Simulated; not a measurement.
# Be2H2 (singlet): the correlation ladder at distance Be1–Be2 = 5.724 Å, cc-pVDZ, part 2 of 2

Gaussian basis; cc-pVDZ, core rule «outside noble gas», up to 2 orbitals frozen.

## Step 8: CCSDT(Q) on UHF

in.yaml reads:

```yaml
crystal:
  periodic: [false, false, false]
  atoms:
    - {symbol: Be, position_ang: [0.000000, 0.000000, 2.862000]}
    - {symbol: Be, position_ang: [0.000000, 0.000000, -2.862000]}
    - {symbol: H, position_ang: [0.000000, 0.000000, 4.209518]}
    - {symbol: H, position_ang: [0.000000, 0.000000, -4.209518]}
basis:
  gaussian: {orbitals: cc-pVDZ}
magnetization: {spin_polarized: true, initial_magnetization: 0}
correlation: {method: ccsdt_q, electrons: outside_noble_gas}
```

The run is started by

```
dft run in.yaml --threads 1 --pin off --events-out ev --progress --plain --max-ram 2393MiB
```

Output, shortened:

```text
Functional definition: HF
  name "HF"
  cite "Fock, Z. Phys. 61, 126 (1930) doi:10.1007/BF01340294"
  parent pbe
[...]
650 factors; integrals over basis functions are off by at most 1.6e-7 eV
[...]
mean field -824.48821669 eV, -30.2993831053 hartree, gradient 1.6e-6 eV, S^2 1.000388; 11 other end points of the search recorded, 0 dependent functions left out
determinant -824.48821669 eV, -30.2993831053 hartree, with singles and doubles -826.58264895 eV, -30.3763520710 hartree
determinant -821.87172614 eV, -30.2032288510 hartree, with singles and doubles -824.03176367 eV, -30.2826087660 hartree
determinant -821.09413778 eV, -30.1746530057 hartree, with singles and doubles -825.54276171 eV, -30.3381369198 hartree
determinant -821.55539272 eV, -30.1916038124 hartree, with singles and doubles -825.86484973 eV, -30.3499734362 hartree
2 core orbitals not correlated: weight in the atoms' cores, before any rotation towards them, 1.000 or more for the frozen orbitals, at most 0.000 for the correlated occupied ones
reference -824.48821669 eV, -30.2993831053 hartree; 3, 3 occupied and 33, 33 virtual orbitals, 650 factors
second order -1.49873773 eV of doubles, -0.00000000 eV of singles
cycle   1  -1.88222610 eV  change   -3.8e-1 eV  update   5.3e-2
[...]
cycle  34  -2.11194363 eV  change   -1.3e-7 eV  update   5.5e-7
perturbative correction -0.00081543 eV, -0.0000299666 hartree
WARN: the results are in doubt because among natural orbitals the method converges to other amplitudes
Total energy: -826.60097576 eV, -30.3770255688 hartree
In doubt: among natural orbitals the method converges to other amplitudes
```

It took 9 s on 1 thread of Arm Neoverse V1, shared host.

From the report: ⟨S²⟩ of the determinant 1.000 (pure singlet: 0.00); correlation -2.1128 eV; T1 0.017; largest double amplitude 0.18. The determinant is far from a pure spin state, so its energy mixes those of several spin states (harmless only where they are near-degenerate, as at dissociation). The program marks this result as in doubt; its last lines say why.

## Step 9: CASSCF and MRCISD+Q, 2 electrons in 2 orbitals

Edit in.yaml of step 8 so:

```diff
@@ -9,3 +9,2 @@
   gaussian: {orbitals: cc-pVDZ}
-magnetization: {spin_polarized: true, initial_magnetization: 0}
-correlation: {method: ccsdt_q, electrons: outside_noble_gas}
+correlation: {method: fic_mrcisd_q, electrons: outside_noble_gas, active_space: {window: {electrons: 2, orbitals: 2}}}
```

Same command.

Output, shortened:

```text
Functional definition: HF
  name "HF"
  cite "Fock, Z. Phys. 61, 126 (1930) doi:10.1007/BF01340294"
  parent pbe
[...]
348 factors; integrals over basis functions are off by at most 9.0e-4 eV
[...]
mean field -821.55539492 eV, -30.1916038932 hartree, gradient 7.8e-7 eV, S^2 0.000000; 1 other end points of the search recorded, 0 dependent functions left out; unrestricted orbitals would lower it
reference -821.55539492 eV, -30.1916038932 hartree; 5, 5 occupied and 33, 33 virtual orbitals, 348 factors
state -824.47723037 eV, -30.2989793653 hartree
contracted CI cycle   1: correlation 0.00000000 eV, 0.0000000000 hartree, residual 1.01e1 eV
contracted CI cycle   2: correlation -1.96419683 eV, -0.0721829020 hartree, residual 1.57e0 eV
contracted CI cycle   3: correlation -2.01980562 eV, -0.0742264873 hartree, residual 4.46e-1 eV
contracted CI cycle   4: correlation -2.02886200 eV, -0.0745593033 hartree, residual 2.00e-1 eV
contracted CI cycle   5: correlation -2.02988015 eV, -0.0745967195 hartree, residual 4.66e-2 eV
contracted CI cycle   6: correlation -2.02994289 eV, -0.0745990252 hartree, residual 1.50e-2 eV
contracted CI cycle   7: correlation -2.02994930 eV, -0.0745992608 hartree, residual 4.73e-3 eV
contracted CI cycle   8: correlation -2.02994998 eV, -0.0745992857 hartree, residual 1.49e-3 eV
contracted CI cycle   9: correlation -2.02995005 eV, -0.0745992882 hartree, residual 6.31e-4 eV
state -824.47723037 eV, -30.2989793653 hartree; corrected -826.62738476 eV, -30.3779960819 hartree
Total energy: -826.62738476 eV, -30.3779960819 hartree
```

Wall time 0.36 s (1 thread of Arm Neoverse V1, shared host).

From the report: 2 determinants; active occupations 1.12, 0.88.

## Step 10: CASSCF and NEVPT2, 2 electrons in 2 orbitals

Edit in.yaml of step 9 so:

```diff
@@ -9,2 +9,2 @@
   gaussian: {orbitals: cc-pVDZ}
-correlation: {method: fic_mrcisd_q, electrons: outside_noble_gas, active_space: {window: {electrons: 2, orbitals: 2}}}
+correlation: {method: sc_nevpt2, electrons: outside_noble_gas, active_space: {window: {electrons: 2, orbitals: 2}}}
```

The command is unchanged.

Output:

```text
Functional definition: HF
  name "HF"
  cite "Fock, Z. Phys. 61, 126 (1930) doi:10.1007/BF01340294"
  parent pbe
  exchange = exact_x
  correlation = 0
348 factors; integrals over basis functions are off by at most 9.0e-4 eV
mean field evaluation 1: about -820.2025 eV, gradient 9.6e0 eV
mean field evaluation 2: about -820.2476 eV, gradient 9.7e0 eV
mean field evaluation 4: about -821.5561 eV, gradient 4.5e-1 eV
mean field evaluation 8: about -821.5554 eV, gradient 7.5e-5 eV
mean field evaluation 16: about -820.5281 eV, gradient 6.8e-2 eV
mean field -821.55539492 eV, -30.1916038932 hartree, gradient 7.8e-7 eV, S^2 0.000000; 1 other end points of the search recorded, 0 dependent functions left out; unrestricted orbitals would lower it
reference -821.55539492 eV, -30.1916038932 hartree; 5, 5 occupied and 33, 33 virtual orbitals, 348 factors
state -824.47723037 eV, -30.2989793653 hartree
state -824.47723037 eV, -30.2989793653 hartree; corrected -825.97881563 eV, -30.3541616057 hartree
Total energy: -825.97881563 eV, -30.3541616057 hartree
```

Wall time 0.18 s (1 thread of Arm Neoverse V1, shared host).

From the report: 2 determinants; active occupations 1.12, 0.88.

## Step 11: Full CI

Edit in.yaml of step 10 so:

```diff
@@ -9,2 +9,2 @@
   gaussian: {orbitals: cc-pVDZ}
-correlation: {method: sc_nevpt2, electrons: outside_noble_gas, active_space: {window: {electrons: 2, orbitals: 2}}}
+correlation: {method: fci, electrons: outside_noble_gas}
```

The command is unchanged.

Output, shortened:

```text
Functional definition: HF
  name "HF"
  cite "Fock, Z. Phys. 61, 126 (1930) doi:10.1007/BF01340294"
  parent pbe
[...]
650 factors; integrals over basis functions are off by at most 1.6e-7 eV
[...]
mean field -821.55539272 eV, -30.1916038124 hartree, gradient 1.4e-6 eV, S^2 0.000000; 1 other end points of the search recorded, 0 dependent functions left out; unrestricted orbitals would lower it
[...]
unrestricted determinant -824.48821669 eV, -30.2993831053 hartree, S^2 1.0004
2 core orbitals not correlated: weight in the atoms' cores, before any rotation towards them, 1.000 or more for the frozen orbitals, at most 0.000 for the correlated occupied ones
reference -821.55539272 eV, -30.1916038124 hartree; 3, 3 occupied and 33, 33 virtual orbitals, 650 factors
state -826.60596221 eV, -30.3772088175 hartree
Total energy: -826.60596221 eV, -30.3772088175 hartree
```

Wall time 50 s (1 thread of Arm Neoverse V1, shared host); peak memory 0.63 GiB.

From the report: 6,412,900 determinants, symmetry Ag.

## Step 12: How many determinants matter

Natural occupations of the FCI state about the gap (report; correlated orbitals 1 to 10): 1.948, 1.948, 1.115, 0.865, 0.016, 0.016, 0.014, 0.014, 0.014, 0.014. The count of effectively unpaired electrons, Σ n²(2 − n)², is 1.96; a single determinant of this spin has 0.

## Step 13: All levels against the top one

The yardstick is full CI for this spin, exact in this basis with these frozen cores. Rows without a time come out of other runs: HF, MP2 and CCSD of CCSD(T), CCSDT of CCSDT(Q), CASSCF and MRCISD of the multireference runs.

```
       method  energy from the lowest RHF (kJ/mol)  from FCI (kJ/mol)    time
          RHF                                  0.0             +487.3        
          UHF                               -283.0             +204.3  0.15 s
         RMP2                               -306.3             +181.0        
         UMP2                               -427.6              +59.7        
         CISD                               -397.5              +89.8     1 s
        RCCSD                               -459.9              +27.4        
        UCCSD                               -483.4               +3.9        
     RCCSD(T)                               -491.1               -3.8  0.78 s
     UCCSD(T)                               -485.5               +1.8   1.3 s
      BCCD(T)                               -489.9               -2.6  0.93 s
       RCCSDT                               -486.4               +0.9        
       UCCSDT                               -486.7               +0.6        
    RCCSDT(Q)                               -487.6               -0.3     4 s
    UCCSDT(Q)                               -486.8               +0.5     9 s
  CASSCF pair                               -281.9             +205.4        
  NEVPT2 pair                               -426.8              +60.5  0.18 s
  MRCISD pair                               -477.8               +9.5        
MRCISD+Q pair                               -489.4               -2.1  0.36 s
          FCI                               -487.3                  0    50 s
```

Among the levels timed on like hardware and quicker than the yardstick, those that no quicker one beats, quickest first: UHF (0.15 s, +204.3 kJ/mol); NEVPT2 pair (0.18 s, +60.5 kJ/mol); MRCISD+Q pair (0.36 s, -2.1 kJ/mol); UCCSD(T) (1.3 s, +1.8 kJ/mol); RCCSDT(Q) (4 s, -0.3 kJ/mol).

The program flags RCCSD(T), BCCD(T), RCCSDT(Q), UCCSDT(Q) as in doubt (see the logs), so those rows may rest on another solution; read them beside their warnings.

## Step 14: What came out

This closing draws on all 2 parts.

| quantity | value |
| --- | --- |
| FCI below the RHF energy | -5.0506 eV |
| RMP2 from FCI | +181.0 kJ/mol |
| UMP2 from FCI | +59.7 kJ/mol |
| RCCSD from FCI | +27.4 kJ/mol |
| RCCSD(T) from FCI | -3.8 kJ/mol |
| UCCSD(T) from FCI | +1.8 kJ/mol |
| RCCSDT(Q) from FCI | -0.3 kJ/mol |
| UCCSDT(Q) from FCI | +0.5 kJ/mol |
| NEVPT2 pair from FCI | +60.5 kJ/mol |
| MRCISD+Q pair from FCI | -2.1 kJ/mol |
| levels within 1 kcal/mol (43 meV) | UCCSD, RCCSD(T), UCCSD(T), BCCD(T), RCCSDT, UCCSDT, RCCSDT(Q), UCCSDT(Q), MRCISD+Q pair |
| T1 diagnostic | 0.059 |
| effectively unpaired electrons | 1.96 |

RCCSD(T) misses by -3.8 kJ/mol, 0.8 % of the correlation energy. CCSD(T) misses by -3.8 kJ/mol on the restricted determinant and by +1.8 kJ/mol on the unrestricted one; the two need not hold the same state or core. RCCSD(T), BCCD(T), RCCSDT(Q), MRCISD+Q pair fall below full CI, which methods that aren't variational can do. The occupations show strong static correlation (2.0 unpaired electrons where one determinant has 0). Coupled cluster on one determinant still stays close here. Of the multireference levels listed MRCISD+Q pair comes nearest in total energy (-2.1 kJ/mol), which doesn't show that its space is the better one. These misses are within one basis, not against nature.

For cost: RCCSDT(Q) gets within 0.3 kJ/mol in 4 s, where FCI took 50 s; the quickest level in the cost chart, UHF, takes 0.15 s and misses by 204.3 kJ/mol.
